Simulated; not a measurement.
**TaCuN2: response to strain**

Aim: deform TaCuN2 (equal xx and yy strain of +1 %) and compute stress, forces and field gradients with LAPW, PAW and all-electron datasets made for the crystal.

Computed with an electronic-structure code (DFT PBEsol, scalar-relativistic, unless a step's input says otherwise).

## Step 1: The starting structure

Symmetry: R-3m, No. 166, trigonal system. Conventional cell: a = 3.136 Å, b = 3.136 Å, c = 17.438 Å, α = 90.00°, β = 90.00°, γ = 120.00°. Ta (site symmetry -3m) has 6 N at 1.99 Å in its first shell of neighbours. Around Cu (site symmetry -3m) lie 2 N at 2.08 Å. N (site symmetry 3m) is surrounded by 3 Ta at 1.99 Å and 1 Cu at 2.08 Å.

Coordinates:

```cif
data_structure
_symmetry_space_group_name_H-M 'R-3m:H'
_symmetry_Int_Tables_number 166
_cell_length_a 3.1360
_cell_length_b 3.1360
_cell_length_c 17.4380
_cell_angle_alpha 90.000
_cell_angle_beta 90.000
_cell_angle_gamma 120.000
_cell_volume 148.52
loop_
_atom_site_label
_atom_site_type_symbol
_atom_site_symmetry_multiplicity
_atom_site_Wyckoff_symbol
_atom_site_fract_x
_atom_site_fract_y
_atom_site_fract_z
_atom_site_occupancy
Ta1 Ta 3 b 0.33333 0.66667 0.16667 1
Cu1 Cu 3 a 0.00000 0.00000 0.00000 1
N1 N 6 c 0.00000 0.00000 0.11900 1
```

The file gives the conventional cell by its symmetry; the runs use the cell typed in the input.

Atoms are numbered in the order of the input: Ta1, Cu2, N3, N4.

## Step 2: After the deformation

Space group R-3m before, R-3m after.

## Step 3: All-electron LAPW

The input, input.yaml:

```yaml
crystal:
  lattice:
    - [1.5836809477, 0.9143386214, 5.81267]
    - [-1.5836809477, 0.9143386214, 5.81267]
    - [0.0, -1.8286772429, 5.81267]
  atoms:
    - { symbol: Ta, position: [0.5, 0.5, 0.5] }
    - { symbol: Cu, position: [0.0, 0.0, 0.0] }
    - { symbol: "N", position: [0.119, 0.119, 0.119] }
    - { symbol: "N", position: [0.881, 0.881, 0.881] }
kpoints:
  mp_grid: { grid: [12, 12, 12] }
  band_path:
    path:
      - [0.0, 0.0, 0.0]
      - [0.5, 0.5, 0.5]
      - [0.8168376035, 0.1831623965, 0.5]
      - [0.5, -0.1831623965, 0.1831623965]
      - [0.5, 0.0, 0.0]
      - [0.0, 0.0, 0.0]
      - [0.3415811982, -0.3415811982, 0.0]
      - [0.6584188018, 0.0, 0.3415811982]
      - [0.5, 0.0, 0.5]
    npoints: 5
scf:
  occupations: { method: fermi_dirac, width: 0.05 }
hamiltonian:
  xc: pbesol
  pseudopotentials: { kind: all_electron, lapw: { basis_error: 0.001 } }
output:
  forces: true
  stress: true
  eigenvalues: true
```

On the command line:

```bash
> dft run input.yaml --threads 1 --pin off --max-ram 4096MiB --backend cpu --events-out ev --progress --plain --runs-dir out
```

The program printed:

```text
LAPW: plane waves up to 10.754 Å⁻¹, error target 1.0e-3 eV per atom; small_component_spin mean_spin; N in spheres of 0.837 Å, 7 of its electrons in bands, Dirac shells []; Cu in spheres of 1.172 Å, 19 of its electrons in bands, Dirac shells []; Ta in spheres of 1.172 Å, 45 of its electrons in bands, Dirac shells []
Engine: dft
Pseudopotentials: kind: all_electron
Pseudopotential: Ta, LAPW, valence charge 45, Koelling and Harmon's equation, gaussian nucleus
Pseudopotential: Cu, LAPW, valence charge 19, Koelling and Harmon's equation, gaussian nucleus
Pseudopotential: N, LAPW, valence charge 7, Koelling and Harmon's equation, gaussian nucleus
Functional definition: PBEsol
  exchange = pbesol_x
  correlation = pbesol_c
Crystal: 4 atoms, lattice volume = 50.501 Å³
Basis set: ecut = 440.62316933751345 eV, 1093 PW (Γ), FFT grids on a1−a3, a2−a3, a3, exchange–correlation at level 2
Bands: 47, of which v1, the nominal top of the filled ones, is band 39 counted from 1 (38 counted from 0)
Symmetry: 12 space group operations
Space group: R-3m (ITA 166), of the structure as read, at distance tolerance 3.7e-5 Å
k-points: 189 of 1728
Non-local potential: Ta, projectors of the file, none
Non-local potential: Cu, projectors of the file, none
Non-local potential: N, projectors of the file, none
Initial density: superposition of atomic densities (chi_scale 0.1, normalization cell, long waves kept (reshape's long-wave potential 0.02 eV rms))
Initial wavefunctions: plane waves of lowest kinetic energy (no species holds an atomic orbital)
Functional: x = pbesol(κ = 0.804, μ = 0.12345679012345678), c = pbesol(β = 0.046)
iter 1 solved again at ethr=5.49e-2 eV; its pass at ethr=1.00e-1 eV (dr2=4.29e1 eV) is discarded
SCF iter   1: F=—  HF=-472419.821782 eV  |F-HF|=—  |Δ(HF+E_count)|=         —  Δρ=1.98e-1  dr2=4.29e1  ethr=5.49e-2  ⟨swp⟩=2.0  Hψ=52631  notcnv=0
preconditioner: auto → LDOS  [metal: Δε(μ)=0.004 eV  Ē_g=18.742 eV  σ=0.050 eV  W_gap=0.02  n_scr=28 (ndim 8)  ℏωp=35.4 eV  f_vac=0.106  D(μ)=6.52/eV (n_scr^D=104)  β→1.0]
iter 2 solved again at ethr=3.74e-3 eV; its pass at ethr=5.49e-2 eV (dr2=2.91e0 eV) is discarded
SCF iter   2: F=—  HF=-472412.444743 eV  |F-HF|=—  |Δ(HF+E_count)|=    7.38e0  Δρ=5.17e-2  dr2=2.91e0  ethr=3.74e-3  ⟨swp⟩=2.0  Hψ=45390  notcnv=0
SCF iter   3: F=—  HF=-472412.433281 eV  |F-HF|=—  |Δ(HF+E_count)|=         —  Δρ=2.80e-2  dr2=4.36e-1  ethr=3.73e-3  ⟨swp⟩=3.0  Hψ=29106  notcnv=0
the basis was enlarged: its passes take 547.0 KiB over the memory plan, 1 of 1 planned eigensolver slots
SCF iter   4: F=—  HF=-472412.397806 eV  |F-HF|=—  |Δ(HF+E_count)|=   3.55e-2  Δρ=2.43e-2  dr2=3.93e-1  ethr=5.59e-4  ⟨swp⟩=3.0  Hψ=30605  notcnv=0
SCF iter   5: F=—  HF=-472411.661467 eV  |F-HF|=—  |Δ(HF+E_count)|=   7.36e-1  Δρ=7.79e-3  dr2=1.56e-1  ethr=5.04e-4  ⟨swp⟩=3.0  Hψ=27076  notcnv=0
SCF iter   6: F=—  HF=-472411.560313 eV  |F-HF|=—  |Δ(HF+E_count)|=   1.01e-1  Δρ=2.85e-3  dr2=1.77e-2  ethr=2.00e-4  ⟨swp⟩=2.7  Hψ=27915  notcnv=0
SCF iter   7: F=—  HF=-472411.553864 eV  |F-HF|=—  |Δ(HF+E_count)|=   6.45e-3  Δρ=5.13e-4  dr2=4.34e-4  ethr=2.27e-5  ⟨swp⟩=2.8  Hψ=27584  notcnv=0
SCF iter   8: F=—  HF=-472411.553375 eV  |F-HF|=—  |Δ(HF+E_count)|=   4.89e-4  Δρ=5.20e-4  dr2=4.08e-4  ethr=5.57e-7  ⟨swp⟩=2.7  Hψ=26448  notcnv=0
SCF iter   9: F=—  HF=-472411.553216 eV  |F-HF|=—  |Δ(HF+E_count)|=   1.59e-4  Δρ=1.48e-4  dr2=3.53e-5  ethr=5.23e-7  ⟨swp⟩=2.0  Hψ=25695  notcnv=0
SCF iter  10: F=—  HF=-472411.553204 eV  |F-HF|=—  |Δ(HF+E_count)|=   1.20e-5  Δρ=1.15e-5  dr2=1.25e-7  ethr=4.52e-8  ⟨swp⟩=2.0  Hψ=25695  notcnv=0
SCF iter  11: F=-472411.553204 eV  HF=-472411.553204 eV  |F-HF|=7.57e-10  |Δ(HF+E_count)|=   2.78e-8  Δρ=1.30e-6  dr2=6.43e-10  ethr=1.60e-10  ⟨swp⟩=2.9  Hψ=26202  notcnv=0
SCF 1 converged in 11 iterations: F = -472411.553204 eV  dr2 = 6.43e-10
NSCF: frozen V_eff on 41 k-points
SCF converged after 11 iterations
Free energy (F): -472411.553204 eV
Harris-Foulkes:  -472411.553204 eV  (|F-HF|=7.57e-10)
Internal energy: -472411.553202 eV  (E = F + TS)
E sigma→0 (E₀):  -472411.553203 eV
Entropy (-TS):   -0.000002 eV (-0.001 meV/atom)
Fermi energy:    14.995569 eV
--- Per-component energies (eV) ---
  E_band       = -7349.437095
  E_kinetic    = 522492.904214
  E_xc         = -10664.298236
  E_electrostatic = -984240.159181  (all electrons and nuclei)
  E_smearing   = -0.000002  (= −TS)
  E_closure    = 0.000000  (closes the sum)
  E_atoms      = -472378.453655  (free atoms, spherical and without spin; not in F)
  Σ components = -472411.553204   (vs F -472411.553204, Δ=0.00e0)
  Basis errors (estimates in eV, not in F): energy 3.5e-4 per atom: plane waves 3.1e-4 (1.8e-4 summed), levels above the bands 2.9e-85, relativity 2.7e-8, radial functions 4.4e-5, core shells 3.6e-10; eigenvalues (radial functions only) 2.2e-6; not estimated: angular momenta, meshes, grids; target (lapw.basis_error) 1.0e-3; muffin-tin radii N 0.837 Å, Cu 1.172 Å, Ta 1.172 Å
--- Forces (eV/Å), atoms counted from 1 ---
  atom   1  Ta    -0.00000000     0.00000000     0.00000000
  atom   2  Cu    -0.00000000    -0.00000000     0.00000000
  atom   3  N     -0.00000000     0.00000000    -5.89772619
  atom   4  N     -0.00000000    -0.00000000     5.89772619
  max |Σ_I F_I| component: 8.88e-16 eV/Å
--- Stress (GPa, compression-positive) ---
       17.593980       0.000000       0.000000
        0.000000      17.593980       0.000000
       -0.000000       0.000000      -0.891123
  P = ⅓ Tr σ = 11.4323 GPa (114.323 kbar)
--- Band table (eV; the first three rows and the last of 189) ---
  k-point 0: bands = ["-519.7590", "-380.4764", "-380.4429", "-380.4429", "-359.3372", "-359.3372", "-202.2734", "-202.2501", "-202.2501", "-202.2140", "-202.2140", "-96.8173", "-54.4650", "-54.3080", "-54.3080", "-53.6493", "-20.3453", "-20.0584", "-20.0584", "-5.4353", "-5.3785", "-5.3525", "-5.3525", "-5.3413", "-5.3413", "-5.2920", "-2.0419", "2.0435", "7.5183", "8.1453", "8.1453", "11.4580", "12.2022", "12.7272", "12.7272", "12.9564", "12.9564", "14.1261", "14.1261", "16.0323", "16.1635", "16.1635", "18.8472", "22.2901", "24.7816", "25.2302", "25.2302"]
  k-point 1: bands = ["-519.7590", "-380.4764", "-380.4429", "-380.4429", "-359.3372", "-359.3372", "-202.2734", "-202.2501", "-202.2501", "-202.2140", "-202.2140", "-96.8173", "-54.4650", "-54.3084", "-54.3081", "-53.6470", "-20.3380", "-20.1079", "-20.0687", "-5.4309", "-5.3769", "-5.3551", "-5.3522", "-5.3420", "-5.3405", "-5.2946", "-1.8739", "1.8861", "7.6436", "8.1941", "8.2756", "11.4764", "12.3769", "12.7048", "12.7513", "12.9354", "12.9484", "13.5977", "13.7791", "16.0880", "16.5061", "16.5798", "18.9122", "22.0885", "24.6666", "25.0133", "25.6407"]
  k-point 2: bands = ["-519.7590", "-380.4764", "-380.4429", "-380.4429", "-359.3372", "-359.3372", "-202.2734", "-202.2501", "-202.2501", "-202.2140", "-202.2140", "-96.8172", "-54.4649", "-54.3093", "-54.3084", "-53.6408", "-20.3184", "-20.2403", "-20.0968", "-5.4193", "-5.3723", "-5.3608", "-5.3519", "-5.3438", "-5.3381", "-5.3014", "-1.4104", "1.5001", "8.0007", "8.3208", "8.6391", "11.3784", "12.2828", "12.6994", "12.7801", "12.8924", "12.9642", "13.2235", "13.2626", "16.2410", "16.9621", "17.3350", "18.9633", "21.6160", "24.5435", "24.6541", "25.8015"]
  k-point 188: bands = ["-519.7590", "-380.4764", "-380.4429", "-380.4429", "-359.3372", "-359.3372", "-202.2734", "-202.2501", "-202.2501", "-202.2140", "-202.2140", "-96.8173", "-54.4650", "-54.3080", "-54.3080", "-53.6493", "-20.3456", "-20.0584", "-20.0584", "-5.4356", "-5.3785", "-5.3525", "-5.3525", "-5.3413", "-5.3413", "-5.2920", "-1.9780", "1.8020", "8.1765", "8.1765", "8.6642", "10.2270", "11.7627", "12.5703", "12.5703", "12.7378", "12.7378", "14.5948", "14.5948", "16.1236", "16.1236", "17.2832", "18.4608", "22.1077", "23.8823", "24.8323", "24.8323"]
```

Wall time 2 min (1 thread of Intel Xeon 6975P-C (Granite Rapids), shared host); peak memory 1.9 GiB.

This run gives: pressure 11.43 GPa; gap 0.87 eV; largest force 5.898 eV/Å.

## Step 4: PAW with frozen cores

The input, input.yaml:

```yaml
crystal:
  lattice:
    - [1.5836809477, 0.9143386214, 5.81267]
    - [-1.5836809477, 0.9143386214, 5.81267]
    - [0.0, -1.8286772429, 5.81267]
  atoms:
    - { symbol: Ta, position: [0.5, 0.5, 0.5] }
    - { symbol: Cu, position: [0.0, 0.0, 0.0] }
    - { symbol: "N", position: [0.119, 0.119, 0.119] }
    - { symbol: "N", position: [0.881, 0.881, 0.881] }
kpoints:
  mp_grid: { grid: [12, 12, 12] }
scf:
  occupations: { method: fermi_dirac, width: 0.05 }
hamiltonian:
  xc: pbesol
  pseudopotentials: { kind: paw }
output:
  forces: true
  stress: true
  eigenvalues: true
  efg: { contact_densities: true }
  write_density: true
  write_potential: true
  elf: true
  volumetric_format: npy
```

On the command line:

```bash
> dft run input.yaml --threads 1 --pin off --max-ram 4096MiB --backend cpu --events-out ev --progress --plain --runs-dir out
```

The program printed:

```text
basis.fft_grid_basis auto: the FFT boxes are laid along the combinations [[1, -1, 0], [0, 1, 0], [0, -1, 1]] of the cell's own vectors, 3.167, 6.094 and 3.167 Å long. The dense box has 24×45×24 points. Along the cell's own vectors, as sized, it would have 45×45×45, 3.52 times as many. Of the 12 symmetry operations that the crystal satisfies within crystal.symmetry.tolerance (time reversal apart; of a slab, those that keep its plane) the dense box along the cell's own vectors carries 12, and the one as laid loses 8 of those. basis.fft_grid_basis: typed keeps the cell's own vectors: state it where this run's energies or levels are differenced outside the engine with another run's, or held beside a run that keeps those vectors. Those combinations have planes normal to reciprocal vector 3, as the cell's own vectors have. Each planar average written beside output.write_density, output.write_potential has a row for each plane of the box: 24. The volumetric files lie along those combinations, not along the cell's own vectors: a cube or XSF file states them, and fields.json those of NumPy files.
Ta: output.efg is read without spin–orbit coupling, which moves field gradients at and beside such atoms by some per cent and up to a factor of two; PAW files take it under magnetization.noncollinear and magnetization.spin_orbit
Engine: dft
Pseudopotentials: kind: paw
Pseudopotential: Ta, paw, valence charge 13, recommended cutoff 420 eV (normal)
Pseudopotential: Cu, paw, valence charge 19, recommended cutoff 420 eV (normal)
Pseudopotential: N, paw, valence charge 5, recommended cutoff 420 eV (normal)
Functional definition: PBEsol
  exchange = pbesol_x
  correlation = pbesol_c
Crystal: 4 atoms, lattice volume = 50.501 Å³
Basis set: ecut = 420 eV, 991 PW (Γ), FFT grids on a1−a2, a2, −a2+a3, exchange–correlation on 48×90×48 points (8 copies of the dense FFT grid, shifted against one another)
Bands: 26, of which v1, the nominal top of the filled ones, is band 21 counted from 1 (20 counted from 0)
Symmetry: 12 space group operations
Space group: R-3m (ITA 166), of the structure as read, at distance tolerance 3.7e-5 Å
k-points: 189 of 1728
Non-local potential: Ta, projectors of the file, l = 0: 3, l = 1: 2, l = 2: 2, l = 3: 1
Non-local potential: Cu, projectors of the file, l = 0: 3, l = 1: 2, l = 2: 3, l = 3: 1
Non-local potential: N, projectors of the file, l = 0: 2, l = 1: 2, l = 2: 1
PAW form: soft (Blöchl's): semilocal exchange-correlation on the pseudo side does not see the compensation charge
PAW frozen core: Ta, regenerated for the run's functional, and the local potential with it (the file was generated under x = pbe(κ = 0.804, μ = 0.2195149727645171), c = pbe(β = 0.06672455060314922))
PAW frozen core: Cu, regenerated for the run's functional, and the local potential with it (the file was generated under x = pbe(κ = 0.804, μ = 0.2195149727645171), c = pbe(β = 0.06672455060314922))
PAW frozen core: N, regenerated for the run's functional, and the local potential with it (the file was generated under x = pbe(κ = 0.804, μ = 0.2195149727645171), c = pbe(β = 0.06672455060314922))
PAW one-centre angular grid: Ta, 590 points (default); XC on 64 Gauss nodes
PAW one-centre angular grid: Cu, 590 points (default); XC on 64 Gauss nodes
PAW one-centre angular grid: N, 110 points (default); XC on 64 Gauss nodes
Initial density: superposition of atomic densities (neutral atoms: chi_scale 0, normalization atom), corrected by the library's trained network
Initial wavefunctions: pseudopotential atomic-orbital guess
Functional: x = pbesol(κ = 0.804, μ = 0.12345679012345678), c = pbesol(β = 0.046)
SCF iter   1: F=—  HF=-17153.297640 eV  |F-HF|=—  |Δ(HF+E_count)|=         —  Δρ=1.66e-2  dr2=1.24e-1  ethr=1.77e-3  ⟨swp⟩=6.0  Hψ=20325  notcnv=0
preconditioner: auto → none  [insulator: Δε(μ)=0.725 eV  Ē_g=8.280 eV  σ=0.050 eV  W_gap=1.00  n_scr=16 (ndim 8)  ℏωp=26.6 eV  f_vac=0.004  D(μ)=0.00/eV (n_scr^D=0)  ε∞_Penn≈11.4]
SCF iter   2: F=—  HF=-17153.274765 eV  |F-HF|=—  |Δ(HF+E_count)|=   2.29e-2  Δρ=4.54e-3  dr2=1.05e-2  ethr=2.96e-4  ⟨swp⟩=2.0  Hψ=8562  notcnv=0  defer=34
SCF iter   3: F=—  HF=-17153.272157 eV  |F-HF|=—  |Δ(HF+E_count)|=   2.61e-3  Δρ=2.64e-3  dr2=2.43e-3  ethr=2.50e-5  ⟨swp⟩=2.0  Hψ=7890  notcnv=0  defer=34
SCF iter   4: F=—  HF=-17153.271720 eV  |F-HF|=—  |Δ(HF+E_count)|=   4.37e-4  Δρ=4.97e-4  dr2=6.35e-5  ethr=5.78e-6  ⟨swp⟩=2.0  Hψ=6616  notcnv=0  defer=34
SCF iter   5: F=—  HF=-17153.271742 eV  |F-HF|=—  |Δ(HF+E_count)|=   2.20e-5  Δρ=4.74e-5  dr2=7.46e-7  ethr=1.51e-7  ⟨swp⟩=2.3  Hψ=7053  notcnv=0  defer=34
SCF iter   6: F=-17153.271742 eV  HF=-17153.271742 eV  |F-HF|=6.80e-10  |Δ(HF+E_count)|=   6.86e-8  Δρ=9.01e-6  dr2=1.96e-8  ethr=2.38e-10  ⟨swp⟩=10.6  Hψ=36209  notcnv=0
SCF 1 converged in 6 iterations: F = -17153.271742 eV  dr2 = 1.96e-8
  Residual-converged pass: ⟨swp⟩=1.0  Hψ=5670  notcnv=0  max |occ|·‖R‖ = 7.1e-9 eV (tolerance 1.0e-8 eV)  dr2=1.96e-8  dr2_onsite=4.85e-9  max |Δocc| = 5.6e-14
SCF converged after 6 iterations
Free energy (F): -17153.271742 eV
Harris-Foulkes:  -17153.271742 eV  (|F-HF|=6.80e-10)
Internal energy: -17153.271740 eV  (E = F + TS)
E sigma→0 (E₀):  -17153.271741 eV
Entropy (-TS):   -0.000002 eV (-0.001 meV/atom)
Fermi energy:    12.780685 eV
--- Per-component energies (eV) ---
  E_band       = -585.535199
  E_kinetic    = 930.687312
  E_local      = -6114.719624  (includes V_loc(G=0)·N_el)
  E_nonlocal   = 509.647601
  E_hartree    = 2587.323719
  E_xc         = -423.581582
  E_vxc        = -469.132115  (∫ρ·V_xc dr)
  E_paw        = -10151.691558  (= ΣΔE_a)
  E_vpaw       = -616.666150  (= ΣTr[D̂ρ^β])
  E_aug_tail   = 0.000584  (compensation charges beyond the density's cutoff)
  E_ewald      = -4491.414238
  E_core_change = 0.476046  (= ΣΔE_core)
  E_smearing   = -0.000002  (= −TS)
  E_closure    = -0.000000  (closes the sum)
  Σ components = -17153.271742   (vs F -17153.271742, Δ=0.00e0)
--- Forces (eV/Å), atoms counted from 1 ---
  atom   1  Ta    -0.00000000     0.00000000    -0.00000000
  atom   2  Cu    -0.00000000    -0.00000000    -0.00000000
  atom   3  N      0.00000000     0.00000000    -5.91797981
  atom   4  N     -0.00000000    -0.00000000     5.91797981
  max |Σ_I F_I| component: 1.78e-15 eV/Å
--- Stress (GPa, compression-positive) ---
       17.830928       0.000000       0.000000
        0.000000      17.830928       0.000000
        0.000000       0.000000      -0.759088
  P = ⅓ Tr σ = 11.6343 GPa (116.343 kbar)
--- PAW observables at the nuclei: V_zz in 10²¹ V/m², potentials from the cell's mean, atoms counted from 1 ---
  atom   1  Ta V_zz =   +37.854904   η = 0.0000   by run symmetry: allowed
            electrostatic potential = -14490.941321 V   contact ρ = 8144234.132006 e/Å³
  atom   2  Cu V_zz =    -2.294959   η = 0.0000   by run symmetry: allowed
            electrostatic potential = -3760.248634 V   contact ρ = 147244.823139 e/Å³
  atom   3  N  V_zz =    +3.618449   η = 0.0000   by run symmetry: allowed
            electrostatic potential = -520.763402 V   contact ρ = 1405.296319 e/Å³
  atom   4  N  V_zz =    +3.618449   η = 0.0000   by run symmetry: allowed
            electrostatic potential = -520.763402 V   contact ρ = 1405.296319 e/Å³
--- Band table (eV; the first three rows and the last of 189) ---
  k-point 0: bands = ["-99.0296", "-56.6862", "-56.5126", "-56.5126", "-55.8566", "-22.5492", "-22.2645", "-22.2645", "-4.2535", "-0.2396", "5.3025", "5.9303", "5.9303", "9.2421", "9.9750", "10.5220", "10.5220", "10.7426", "10.7426", "11.9064", "11.9064", "13.8170", "13.9508", "13.9508", "16.6333", "20.0783"]
  k-point 1: bands = ["-99.0296", "-56.6862", "-56.5130", "-56.5127", "-55.8543", "-22.5419", "-22.3141", "-22.2748", "-4.0881", "-0.3938", "5.4273", "5.9782", "6.0600", "9.2602", "10.1512", "10.4990", "10.5460", "10.7214", "10.7346", "11.3782", "11.5600", "13.8728", "14.2935", "14.3668", "16.6983", "19.8772"]
  k-point 2: bands = ["-99.0295", "-56.6861", "-56.5139", "-56.5130", "-55.8480", "-22.5222", "-22.4470", "-22.3029", "-3.6304", "-0.7709", "5.7835", "6.1034", "6.4224", "9.1604", "10.0647", "10.4914", "10.5707", "10.6804", "10.7494", "11.0025", "11.0457", "14.0259", "14.7502", "15.1211", "16.7497", "19.4054"]
  k-point 188: bands = ["-99.0296", "-56.6862", "-56.5126", "-56.5126", "-55.8566", "-22.5495", "-22.2644", "-22.2644", "-4.1897", "-0.4777", "5.9616", "5.9616", "6.4477", "7.9995", "9.5438", "10.3547", "10.3547", "10.5326", "10.5326", "12.3780", "12.3780", "13.9111", "13.9111", "15.0712", "16.2482", "19.8918"]
```

It took 9.3 s on 1 thread of Intel Xeon 6975P-C (Granite Rapids), shared host; peak memory 0.61 GiB.

This run gives: pressure 11.63 GPa; gap on the k mesh 0.88 eV; largest force 5.918 eV/Å; Vzz Ta1 37.9 (η = 0.00), Cu2 -2.29 (η = 0.00), N3 3.62 (η = 0.00) (10²¹ V/m²).

The fields are shown in the conventional cell of this run's space group, carried over from its grid by interpolation.

Density in a lattice plane of the grid's cell (edges 3.17 and 17.44 Å, at 0.000 of the third edge), which holds Ta and Cu and N.

Ten even steps from ' ' (0.04 e/Å³) to '@' (70.19 e/Å³):
```
            
            
            
            
            
            
            
            
            
            
            
            
            
            
            
            
            
            
            
@@..      ..
```
Columns run along the first of these edges and rows up along the second, over one cell in 6 and 20 even steps from the bottom left corner. Atoms in the plane (fractional): Ta at (1.00, 0.50), Cu at (0.00, 0.00), N at (1.00, 0.12), N at (1.00, 0.88).

ELF in the same plane.

Values, 12 rows by 6 columns:
```
0.77 0.73 0.39 0.09 0.39 0.73
0.68 0.43 0.13 0.26 0.13 0.43
0.02 0.10 0.39 0.55 0.39 0.10
0.12 0.14 0.16 0.18 0.16 0.14
0.06 0.14 0.39 0.49 0.39 0.14
0.01 0.68 0.15 0.20 0.15 0.68
0.06 0.14 0.39 0.49 0.39 0.14
0.12 0.14 0.16 0.18 0.16 0.14
0.02 0.10 0.39 0.55 0.39 0.10
0.68 0.43 0.13 0.26 0.13 0.43
0.77 0.73 0.39 0.09 0.39 0.73
0.93 0.35 0.17 0.12 0.17 0.35
```
Columns run along the first of these edges and rows up along the second, over one cell in 6 and 12 even steps from the bottom left corner. Atoms in the plane (fractional): Ta at (1.00, 0.50), Cu at (0.00, 0.00), N at (1.00, 0.12), N at (1.00, 0.88).

Both are smooth fields of the valence electrons: close to the nuclei they are not physical.

The highest ELF values outside the cores: 0.84 in the shell around N, 0.6 Å from N; 0.84 beside N, off the lines to its neighbours, 0.7 Å from N.

(Part 1 of 2 ends here.)
